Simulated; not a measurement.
# Si: a line through an energy map

One line of a two-coordinate grid on Si (I4/mmm, No. 139; 4 atoms in the cell): equal normal strain along x, y and z is varied, at amplitude of mode 4 (135 cm⁻¹) = −0.042 Å.

Program: an electronic-structure code. Level of theory: DFT LDA, scalar-relativistic, plane waves, PAW. These are calculated values, not measurements.

## Step 1: The starting structure

It takes space group I4/mmm (No. 139, tetragonal). Conventional cell: a = 6.602 Å, b = 6.602 Å, c = 3.817 Å, α = 90.00°, β = 90.00°, γ = 90.00°. Si (site symmetry m2m) has 4 Si at 2.33 to 2.36 Å as nearest neighbours.

Structure file:

```cif
data_structure
_symmetry_space_group_name_H-M 'I4/mmm'
_symmetry_Int_Tables_number 139
_cell_length_a 6.6020
_cell_length_b 6.6020
_cell_length_c 3.8165
_cell_angle_alpha 90.000
_cell_angle_beta 90.000
_cell_angle_gamma 90.000
_cell_volume 166.35
loop_
_atom_site_label
_atom_site_type_symbol
_atom_site_symmetry_multiplicity
_atom_site_Wyckoff_symbol
_atom_site_fract_x
_atom_site_fract_y
_atom_site_fract_z
_atom_site_occupancy
Si1 Si 8 h 0.67885 0.67885 0.50000 1
```

It goes back to an entry of the Materials Project, which need not be the stable form.

It is the result of an earlier relaxation at this level (volume 20.79 Å³/atom; gap on the mesh: 0.20 eV).

## Step 2: Plan of the line

The energy is mapped over a normal mode and a strain (zone-centre modes of the cell shown) (x along [1 0 0], y along [0 1 0], z along [0 0 1] of the conventional cell).

First coordinate, amplitude of mode 4 (135 cm⁻¹), largest displacement in the unstrained cell: 7 values from −0.126 Å. Second coordinate, equal normal strain along x, y and z: 7 values from −2.50 %.

Nothing else is relaxed (the pattern is fixed in fractional coordinates). Energies count from the relaxed high-symmetry cell. Points are written as (first, second).

The modes come from a phonon run on the reference cell, made beforehand.

The patterns, per unit of each coordinate (Å):

| atom | x1 | y1 | z1 |
| --- | --- | --- | --- |
| Si1 | 0.000 | 0.000 | 1.000 |
| Si2 | 0.000 | 0.000 | 1.000 |
| Si3 | 0.000 | 0.000 | -1.000 |
| Si4 | 0.000 | 0.000 | -1.000 |

## Step 3: Point (−0.042 Å, −2.50 %)

Input file input.yaml:

```yaml
crystal:
  lattice:
    - [-3.2184914587, 3.2184914587, 1.8605476173]
    - [3.2184914587, -3.2184914587, 1.8605476173]
    - [3.2184914587, 3.2184914587, -1.8605476173]
  atoms:
    - { symbol: Si, position: [0.1678406131, 0.1678406131, 0.3576908752] }
    - { symbol: Si, position: [0.8101497379, 0.8101497379, 0.6423091248] }
    - { symbol: Si, position: [0.1898502621, 0.8321593869, 0.0] }
    - { symbol: Si, position: [0.8321593869, 0.1898502621, 0.0] }
basis:
  ecutwfc: 420
kpoints:
  mp_grid: { grid: [10, 10, 10] }
hamiltonian:
  xc: lda
  pseudopotentials: { kind: paw, paw: { folder: soft_1 } }
scf:
  occupations: { method: gaussian, width: 0.03 }
output:
  forces: true
  stress: true
  eigenvalues: true
```

On the command line:

```
$ dft run input.yaml --threads 1 --pin off --max-ram 2048MiB --backend cpu --events-out ev --progress --plain --runs-dir out
```

Standard output:

```text
Warning: <dir> the record states the generating functional pbe (its physics header spells it `PBE`), which answers neither for hamiltonian.xc's functional nor for the lda family's — results may be inconsistent (PPs are generated against a specific XC)
Warning: RAYON_NUM_THREADS=1 ignored (pool sized by the plan → 1); use --threads N
Engine: dft, aarch64-unknown-linux-gnu
Pseudopotentials: kind: paw
Pseudopotential: Si, paw, valence charge 4, recommended cutoff 420 eV (normal), <dir>
Functional definition: SPW92
  exchange = slater_x
  correlation = pw_c
Crystal: 4 atoms, lattice volume = 77.091 Å³
Basis set: ecut = 420 eV, 1463 PW (Γ)
Bands: 12, of which v1, the nominal top of the filled ones, is band 8 counted from 1 (7 counted from 0)
Symmetry: 8 space group operations
Space group: I-42m (ITA 121), of the structure as read, at distance tolerance 4.3e-5 Å
k-points: 102 of 1000 (time reversal used)
Non-local potential: Si, projectors of the file, l = 0: 2, l = 1: 2, l = 2: 1
PAW form: soft (Blöchl's): semilocal exchange-correlation on the pseudo side does not see the compensation charge
PAW frozen core: Si, regenerated for the run's functional, and the local potential with it (the file was generated under x = pbe(κ = 0.804, μ = 0.2195149727645171), c = pbe(β = 0.06672455060314922))
PAW one-centre angular grid: Si, 110 points (default); XC on 64 Gauss nodes
Initial density: superposition of atomic densities (chi_scale 0.1, normalization cell)
Initial wavefunctions: pseudopotential atomic-orbital guess
Functional: x = slater, c = lda
SCF iter   1: F=—  HF=-2434.740042 eV  |F-HF|=—  |Δ(HF+E_count)|=         —  Δρ=5.11e-2  dr2=2.13e0  ethr=3.10e-3  ⟨swp⟩=7.8  Hψ=10202  notcnv=0
preconditioner: auto → none  [insulator: Δε(μ)=0.484 eV  Ē_g=8.266 eV  σ=0.030 eV  W_gap=1.00  n_scr=16 (ndim 8)  ℏωp=16.9 eV  f_vac=0.000  D(μ)=0.00/eV (n_scr^D=0)  ε∞_Penn≈5.2]
SCF iter   2: F=—  HF=-2434.073008 eV  |F-HF|=—  |Δ(HF+E_count)|=   6.67e-1  Δρ=2.00e-2  dr2=2.49e-1  ethr=3.10e-3  ⟨swp⟩=3.2  Hψ=3368  notcnv=0
SCF iter   3: F=—  HF=-2434.004107 eV  |F-HF|=—  |Δ(HF+E_count)|=   6.89e-2  Δρ=3.69e-3  dr2=1.49e-2  ethr=1.56e-3  ⟨swp⟩=3.0  Hψ=2366  notcnv=0
SCF iter   4: F=—  HF=-2433.999671 eV  |F-HF|=—  |Δ(HF+E_count)|=   4.44e-3  Δρ=9.56e-4  dr2=5.92e-4  ethr=9.33e-5  ⟨swp⟩=2.6  Hψ=2334  notcnv=0
SCF iter   5: F=—  HF=-2433.999561 eV  |F-HF|=—  |Δ(HF+E_count)|=   1.10e-4  Δρ=8.21e-5  dr2=2.96e-6  ethr=3.70e-6  ⟨swp⟩=2.5  Hψ=2132  notcnv=0
SCF iter   6: F=—  HF=-2433.999560 eV  |F-HF|=—  |Δ(HF+E_count)|=   8.95e-7  Δρ=9.88e-6  dr2=5.27e-8  ethr=6.25e-10  ⟨swp⟩=5.2  Hψ=7547  notcnv=0
SCF iter   7: F=-2433.999560 eV  HF=-2433.999560 eV  |F-HF|=9.32e-11  |Δ(HF+E_count)|=   3.00e-9  Δρ=9.85e-7  dr2=5.18e-10  ethr=3.29e-10  ⟨swp⟩=2.1  Hψ=4583  notcnv=0
SCF 1 converged in 7 iterations: F = -2433.999560 eV  dr2 = 5.18e-10
SCF converged after 7 iterations
Free energy (F): -2433.999560 eV
Harris-Foulkes:  -2433.999560 eV  (|F-HF|=9.32e-11)
Internal energy: -2433.999410 eV  (E = F + TS)
E sigma→0 (E₀):  -2433.999485 eV
Entropy (-TS):   -0.000149 eV (-0.037 meV/atom)
Fermi energy:    6.633652 eV
--- Per-component energies (eV) ---
  E_band       = 18.339154
  E_kinetic    = 168.455463
  E_local      = -118.825630  (includes V_loc(G=0)·N_el)
  E_nonlocal   = 97.868795
  E_hartree    = 37.403795
  E_xc         = -226.531607
  E_vxc        = -195.305683  (∫ρ·V_xc dr)
  E_paw        = -1940.523232  (= ΣΔE_a)
  E_vpaw       = -8.661604  (= ΣTr[D̂ρ^β])
  E_aug_tail   = 0.000144  (compensation charges beyond the density's cutoff)
  E_ewald      = -452.184460
  E_core_change = 0.337323  (= ΣΔE_core)
  E_smearing   = -0.000149  (= −TS)
  E_closure    = 0.000000  (closes the sum)
  Σ components = -2433.999560   (vs F -2433.999560, Δ=0.00e0)
--- Forces (eV/Å), atoms counted from 1 ---
  atom   1  Si     0.06304254     0.06304254     0.04489192
  atom   2  Si    -0.06304254    -0.06304254     0.04489192
  atom   3  Si    -0.06304254     0.06304254    -0.04489192
  atom   4  Si     0.06304254    -0.06304254    -0.04489192
  max |Σ_I F_I| component: 1.11e-16 eV/Å
--- Stress (GPa, compression-positive) ---
        7.667809       0.000000       0.000000
        0.000000       7.667809      -0.000000
        0.000000      -0.000000       8.234886
  P = ⅓ Tr σ = 7.8568 GPa (78.568 kbar)
--- Band table (eV; the first three rows and the last of 102) ---
  k-point 0: bands = ["-6.0772", "-1.4068", "0.8276", "0.8276", "2.5066", "5.0763", "5.0763", "6.0493", "7.9530", "8.4055", "8.4055", "8.9319"]
  k-point 1: bands = ["-6.0175", "-1.6779", "0.8280", "0.8773", "2.8519", "5.0004", "5.0597", "5.6768", "7.9749", "8.1463", "8.8412", "8.8525"]
  k-point 2: bands = ["-5.8406", "-2.3006", "0.8726", "1.0212", "3.5916", "4.8291", "4.9634", "5.0224", "7.4822", "8.5978", "8.7366", "8.7611"]
  k-point 101: bands = ["-3.6412", "-3.6412", "-3.0308", "1.0640", "3.4768", "6.3774", "6.7027", "6.7027", "6.9501", "10.2952", "10.6722", "10.9844"]
```

Wall time 20 s (1 thread of Arm Neoverse N1, shared host); peak memory 0.37 GiB.

Energy on the map's scale: 146 meV.

## Step 4: Point (−0.042 Å, −1.67 %)

Changes to input.yaml since step 3:

```diff
@@ -2,5 +2,5 @@
   lattice:
-    - [-3.2184914587, 3.2184914587, 1.8605476173]
-    - [3.2184914587, -3.2184914587, 1.8605476173]
-    - [3.2184914587, 3.2184914587, -1.8605476173]
+    - [-3.2458898988, 3.2458898988, 1.8763861253]
+    - [3.2458898988, -3.2458898988, 1.8763861253]
+    - [3.2458898988, 3.2458898988, -1.8763861253]
   atoms:
@@ -23 +23,5 @@
   eigenvalues: true
+  write_density: true
+  write_potential: true
+  elf: true
+  volumetric_format: npy
```

On the command line:

```
$ dft run input.yaml --threads 1 --pin off --max-ram 2048MiB --backend cpu --events-out ev --progress --plain --runs-dir out
```

Standard output:

```text
[... 29 lines left out ...]
SCF 1 converged in 7 iterations: F = -2434.078518 eV  dr2 = 4.96e-10
SCF converged after 7 iterations
Free energy (F): -2434.078518 eV
Harris-Foulkes:  -2434.078518 eV  (|F-HF|=4.00e-11)
Internal energy: -2434.078421 eV  (E = F + TS)
E sigma→0 (E₀):  -2434.078470 eV
Entropy (-TS):   -0.000098 eV (-0.024 meV/atom)
Fermi energy:    6.421508 eV
--- Per-component energies (eV) ---
  E_band       = 15.232080
  E_kinetic    = 166.697787
  E_local      = -121.868632  (includes V_loc(G=0)·N_el)
  E_nonlocal   = 97.114533
  E_hartree    = 38.031357
  E_xc         = -225.697581
  E_vxc        = -194.267273  (∫ρ·V_xc dr)
  E_paw        = -1940.325764  (= ΣΔE_a)
  E_vpaw       = -8.507260  (= ΣTr[D̂ρ^β])
  E_aug_tail   = 0.000145  (compensation charges beyond the density's cutoff)
  E_ewald      = -448.367588
  E_core_change = 0.337323  (= ΣΔE_core)
  E_smearing   = -0.000098  (= −TS)
  E_closure    = 0.000000  (closes the sum)
  Σ components = -2434.078518   (vs F -2434.078518, Δ=0.00e0)
--- Forces (eV/Å), atoms counted from 1 ---
  atom   1  Si     0.03597506     0.03597506     0.05847360
  atom   2  Si    -0.03597506    -0.03597506     0.05847360
  atom   3  Si    -0.03597506     0.03597506    -0.05847360
  atom   4  Si     0.03597506    -0.03597506    -0.05847360
  max |Σ_I F_I| component: 6.94e-17 eV/Å
--- Stress (GPa, compression-positive) ---
        4.833877      -0.000000       0.000000
       -0.000000       4.833877      -0.000000
        0.000000      -0.000000       5.177703
  P = ⅓ Tr σ = 4.9485 GPa (49.485 kbar)
--- Band table (eV; the first three rows and the last of 102) ---
  k-point 0: bands = ["-6.1669", "-1.6183", "0.6243", "0.6243", "2.3383", "4.8266", "4.8266", "5.7941", "7.7085", "8.0716", "8.0716", "8.6517"]
  k-point 1: bands = ["-6.1084", "-1.8784", "0.6279", "0.6723", "2.6682", "4.7538", "4.8109", "5.4266", "7.6772", "7.8965", "8.4915", "8.5737"]
  k-point 2: bands = ["-5.9352", "-2.4800", "0.6737", "0.8110", "3.3835", "4.5889", "4.7268", "4.7758", "7.2050", "8.3313", "8.4666", "8.4786"]
  k-point 101: bands = ["-3.7942", "-3.7942", "-3.1588", "0.9382", "3.2684", "6.1026", "6.4184", "6.4184", "6.6921", "9.9696", "10.2653", "10.4880"]
```

It took 29 s on 1 thread of Arm Neoverse N1, shared host; peak memory 0.38 GiB.

Axes a, b and c in the maps are those of this run's conventional cell (a, b, c = 6.492, 6.492, 3.753 Å).

Density in a lattice plane of the grid's cell (edges 6.49 and 6.49 Å, at 0.011 of the third edge), which holds Si.

Values in e/Å³, 12 rows by 12 columns:
```
0.33 0.40 0.44 0.42 0.19 0.05 0.02 0.05 0.19 0.42 0.44 0.40
0.55 0.44 0.16 0.25 0.24 0.08 0.04 0.08 0.24 0.26 0.16 0.44
0.44 0.42 0.25 0.37 0.26 0.09 0.05 0.09 0.26 0.38 0.26 0.42
0.16 0.19 0.24 0.26 0.15 0.07 0.04 0.07 0.16 0.26 0.24 0.19
0.04 0.05 0.08 0.09 0.07 0.04 0.03 0.04 0.07 0.09 0.08 0.05
0.02 0.02 0.04 0.05 0.04 0.03 0.02 0.03 0.04 0.05 0.04 0.02
0.04 0.05 0.08 0.09 0.07 0.04 0.03 0.04 0.07 0.09 0.08 0.05
0.16 0.19 0.24 0.26 0.16 0.07 0.04 0.07 0.15 0.26 0.24 0.19
0.44 0.42 0.26 0.38 0.26 0.09 0.05 0.09 0.26 0.37 0.25 0.42
0.55 0.44 0.16 0.26 0.24 0.08 0.04 0.08 0.24 0.25 0.16 0.44
0.33 0.40 0.44 0.42 0.19 0.05 0.02 0.05 0.19 0.42 0.44 0.40
0.21 0.33 0.55 0.44 0.16 0.04 0.02 0.04 0.16 0.44 0.55 0.33
```
Columns run along the first of these edges and rows up along the second, over one cell in 12 and 12 even steps from the bottom left corner. Atoms in the plane (fractional): Si at (0.18, 0.18), Si at (0.82, 0.82), Si at (0.82, 0.18), Si at (0.18, 0.82).

ELF in the same plane.

Ten even steps from ' ' (0.01) to '@' (0.95):
```
==++**%%@@@@@@%%**--..      ..--**%%@@@@@@%%**++
####**++++******++--..      ..--++******++++**##
@@@@**--------====--..      ..--====--------**@@
@@@@##====----++++==..      ..==++++------==##@@
@@@@##==----++****==..      ..==****++==--==##@@
%%%%**++==++****++--..      ..--++****++==++**%%
**++======++++==--::        ..::--==++++======++
::::::::::::::::..              ..::::::::::::::
                                                
                                                
                                                
::::::::::::::::..              ..::::::::::::::
**++======++++==--::..        ::--==++++======++
%%%%**++==++****++--..      ..--++****++==++**%%
@@@@##==--==++****==..      ..==****++----==##@@
@@@@##==------++++==..      ..==++++----====##@@
@@@@**--------====--..      ..--====--------**@@
####**++++******++--..      ..--++******++++**##
==++**%%@@@@@@%%**--..      ..--**%%@@@@@@%%**++
::--**%%@@@@@@%%##==..      ..==##%%@@@@@@%%**--
```
Columns run along the first of these edges and rows up along the second, over one cell in 24 and 20 even steps from the bottom left corner. Atoms in the plane (fractional): Si at (0.18, 0.18), Si at (0.82, 0.82), Si at (0.82, 0.18), Si at (0.18, 0.82).

Both are smooth fields of the valence electrons: close to the nuclei they are not physical.

The highest ELF values outside the cores: 0.95 on the Si–Si line, 1.1 Å from Si.

That is 67 meV from the zero.

## Step 5: Point (−0.042 Å, −0.83 %)

Changes to input.yaml since step 4:

```diff
@@ -2,5 +2,5 @@
   lattice:
-    - [-3.2458898988, 3.2458898988, 1.8763861253]
-    - [3.2458898988, -3.2458898988, 1.8763861253]
-    - [3.2458898988, 3.2458898988, -1.8763861253]
+    - [-3.2736184406, 3.2736184406, 1.8924154586]
+    - [3.2736184406, -3.2736184406, 1.8924154586]
+    - [3.2736184406, 3.2736184406, -1.8924154586]
   atoms:
@@ -23,5 +23 @@
   eigenvalues: true
-  write_density: true
-  write_potential: true
-  elf: true
-  volumetric_format: npy
```

On the command line:

```
$ dft run input.yaml --threads 1 --pin off --max-ram 2048MiB --backend cpu --events-out ev --progress --plain --runs-dir out
```

Standard output:

```text
Warning: <dir> the record states the generating functional pbe (its physics header spells it `PBE`), which answers neither for hamiltonian.xc's functional nor for the lda family's — results may be inconsistent (PPs are generated against a specific XC)
Warning: RAYON_NUM_THREADS=1 ignored (pool sized by the plan → 1); use --threads N
[... 6 set-up lines as earlier in the session ...]
Crystal: 4 atoms, lattice volume = 81.121 Å³
Basis set: ecut = 420 eV, 1591 PW (Γ)
Bands: 12, of which v1, the nominal top of the filled ones, is band 8 counted from 1 (7 counted from 0)
[... 2 set-up lines as earlier in the session ...]
k-points: 102 of 1000 (time reversal used)
[... 7 set-up lines as earlier in the session ...]
SCF iter   1: F=—  HF=-2434.778819 eV  |F-HF|=—  |Δ(HF+E_count)|=         —  Δρ=4.77e-2  dr2=1.94e0  ethr=3.10e-3  ⟨swp⟩=7.6  Hψ=10061  notcnv=0
preconditioner: auto → none  [insulator: Δε(μ)=0.608 eV  Ē_g=8.070 eV  σ=0.030 eV  W_gap=1.00  n_scr=16 (ndim 8)  ℏωp=16.5 eV  f_vac=0.000  D(μ)=0.00/eV (n_scr^D=0)  ε∞_Penn≈5.2]
SCF iter   2: F=—  HF=-2434.192085 eV  |F-HF|=—  |Δ(HF+E_count)|=   5.87e-1  Δρ=1.90e-2  dr2=2.38e-1  ethr=3.10e-3  ⟨swp⟩=3.2  Hψ=3309  notcnv=0
SCF iter   3: F=—  HF=-2434.128723 eV  |F-HF|=—  |Δ(HF+E_count)|=   6.34e-2  Δρ=3.48e-3  dr2=1.42e-2  ethr=1.49e-3  ⟨swp⟩=3.0  Hψ=2346  notcnv=0
SCF iter   4: F=—  HF=-2434.124515 eV  |F-HF|=—  |Δ(HF+E_count)|=   4.21e-3  Δρ=8.48e-4  dr2=5.16e-4  ethr=8.91e-5  ⟨swp⟩=2.5  Hψ=2300  notcnv=0
SCF iter   5: F=—  HF=-2434.124425 eV  |F-HF|=—  |Δ(HF+E_count)|=   9.04e-5  Δρ=7.16e-5  dr2=2.35e-6  ethr=3.22e-6  ⟨swp⟩=2.6  Hψ=2113  notcnv=0
SCF iter   6: F=—  HF=-2434.124427 eV  |F-HF|=—  |Δ(HF+E_count)|=   2.43e-6  Δρ=8.75e-6  dr2=4.25e-8  ethr=6.25e-10  ⟨swp⟩=7.2  Hψ=7353  notcnv=0
SCF iter   7: F=-2434.124427 eV  HF=-2434.124427 eV  |F-HF|=2.36e-11  |Δ(HF+E_count)|=   4.55e-9  Δρ=1.12e-6  dr2=5.78e-10  ethr=2.66e-10  ⟨swp⟩=2.0  Hψ=4584  notcnv=0
SCF 1 converged in 7 iterations: F = -2434.124427 eV  dr2 = 5.78e-10
SCF converged after 7 iterations
Free energy (F): -2434.124427 eV
Harris-Foulkes:  -2434.124427 eV  (|F-HF|=2.36e-11)
Internal energy: -2434.124424 eV  (E = F + TS)
E sigma→0 (E₀):  -2434.124426 eV
Entropy (-TS):   -0.000004 eV (-0.001 meV/atom)
Fermi energy:    6.191190 eV
--- Per-component energies (eV) ---
  E_band       = 12.178305
  E_kinetic    = 164.973281
  E_local      = -124.915182  (includes V_loc(G=0)·N_el)
  E_nonlocal   = 96.398419
  E_hartree    = 38.658812
  E_xc         = -224.878146
  E_vxc        = -193.244286  (∫ρ·V_xc dr)
  E_paw        = -1940.129297  (= ΣΔE_a)
  E_vpaw       = -8.351773  (= ΣTr[D̂ρ^β])
  E_aug_tail   = 0.000145  (compensation charges beyond the density's cutoff)
  E_ewald      = -444.569778
  E_core_change = 0.337323  (= ΣΔE_core)
  E_smearing   = -0.000004  (= −TS)
  E_closure    = 0.000000  (closes the sum)
  Σ components = -2434.124427   (vs F -2434.124427, Δ=0.00e0)
--- Forces (eV/Å), atoms counted from 1 ---
  atom   1  Si     0.00962249     0.00962249     0.07071540
  atom   2  Si    -0.00962249    -0.00962249     0.07071540
  atom   3  Si    -0.00962249     0.00962249    -0.07071540
  atom   4  Si     0.00962249    -0.00962249    -0.07071540
  max |Σ_I F_I| component: 5.55e-17 eV/Å
--- Stress (GPa, compression-positive) ---
        2.249108       0.000000       0.000000
        0.000000       2.249108      -0.000000
        0.000000      -0.000000       2.404444
  P = ⅓ Tr σ = 2.3009 GPa (23.009 kbar)
--- Band table (eV; the first three rows and the last of 102) ---
  k-point 0: bands = ["-6.2547", "-1.8255", "0.4231", "0.4231", "2.1730", "4.5822", "4.5822", "5.5435", "7.4676", "7.7390", "7.7390", "8.3785"]
  k-point 1: bands = ["-6.1974", "-2.0753", "0.4298", "0.4694", "2.4882", "4.5123", "4.5673", "5.1807", "7.3793", "7.6506", "8.1458", "8.2999"]
  k-point 2: bands = ["-6.0279", "-2.6564", "0.4773", "0.6027", "3.1795", "4.3534", "4.4944", "4.5343", "6.9286", "8.0684", "8.1974", "8.2014"]
  k-point 101: bands = ["-3.9443", "-3.9443", "-3.2849", "0.8146", "3.0643", "5.8323", "6.1396", "6.1396", "6.4377", "9.6488", "9.7122", "10.1536"]
```

Wall time 21 s (1 thread of Arm Neoverse N1, shared host); peak memory 0.37 GiB.

That is 21 meV from the zero.

## Step 6: Grid point (−0.042 Å, 0.00 %)

Changes to input.yaml since step 5:

```diff
@@ -2,5 +2,5 @@
   lattice:
-    - [-3.2736184406, 3.2736184406, 1.8924154586]
-    - [3.2736184406, -3.2736184406, 1.8924154586]
-    - [3.2736184406, 3.2736184406, -1.8924154586]
+    - [-3.3010168807, 3.3010168807, 1.9082539665]
+    - [3.3010168807, -3.3010168807, 1.9082539665]
+    - [3.3010168807, 3.3010168807, -1.9082539665]
   atoms:
```

On the command line:

```
$ dft run input.yaml --threads 1 --pin off --max-ram 2048MiB --backend cpu --events-out ev --progress --plain --runs-dir out
```

Standard output:

```text
[... 29 lines left out ...]
SCF 1 converged in 7 iterations: F = -2434.138542 eV  dr2 = 5.15e-10
SCF converged after 7 iterations
Free energy (F): -2434.138542 eV
Harris-Foulkes:  -2434.138542 eV  (|F-HF|=0.00e0)
Internal energy: -2434.138542 eV  (E = F + TS)
E sigma→0 (E₀):  -2434.138542 eV
Fermi energy:    5.965472 eV
--- Per-component energies (eV) ---
  E_band       = 9.245662
  E_kinetic    = 163.320457
  E_local      = -127.892333  (includes V_loc(G=0)·N_el)
  E_nonlocal   = 95.735459
  E_hartree    = 39.270174
  E_xc         = -224.091891
  E_vxc        = -192.259981  (∫ρ·V_xc dr)
  E_paw        = -1939.938026  (= ΣΔE_a)
  E_vpaw       = -8.198502  (= ΣTr[D̂ρ^β])
  E_aug_tail   = 0.000145  (compensation charges beyond the density's cutoff)
  E_ewald      = -440.879849
  E_core_change = 0.337323  (= ΣΔE_core)
  E_smearing   = -0.000000  (= −TS)
  E_closure    = 0.000000  (closes the sum)
  Σ components = -2434.138542   (vs F -2434.138542, Δ=0.00e0)
--- Forces (eV/Å), atoms counted from 1 ---
  atom   1  Si    -0.01554143    -0.01554143     0.08137050
  atom   2  Si     0.01554143     0.01554143     0.08137050
  atom   3  Si     0.01554143    -0.01554143    -0.08137050
  atom   4  Si    -0.01554143     0.01554143    -0.08137050
  max |Σ_I F_I| component: 5.55e-17 eV/Å
--- Stress (GPa, compression-positive) ---
       -0.048905      -0.000000       0.000000
       -0.000000      -0.048905      -0.000000
        0.000000      -0.000000      -0.046246
  P = ⅓ Tr σ = -0.0480 GPa (-0.480 kbar)
--- Band table (eV; the first three rows and the last of 102) ---
  k-point 0: bands = ["-6.3389", "-2.0241", "0.2284", "0.2284", "2.0144", "4.3483", "4.3483", "5.3028", "7.2359", "7.4162", "7.4162", "8.1176"]
  k-point 1: bands = ["-6.2828", "-2.2643", "0.2381", "0.2730", "2.3157", "4.2812", "4.3342", "4.9445", "7.0884", "7.4140", "7.8124", "8.0375"]
  k-point 2: bands = ["-6.1168", "-2.8259", "0.2875", "0.4011", "2.9841", "4.1280", "4.2713", "4.3032", "6.6595", "7.8152", "7.9239", "7.9470"]
  k-point 101: bands = ["-4.0882", "-4.0882", "-3.4064", "0.6959", "2.8692", "5.5726", "5.8723", "5.8723", "6.1924", "9.1504", "9.3403", "9.8639"]
```

It took 21 s on 1 thread of Arm Neoverse N1, shared host; peak memory 0.38 GiB.

That is 7 meV from the zero.

(Part 1 of 2 ends here.)
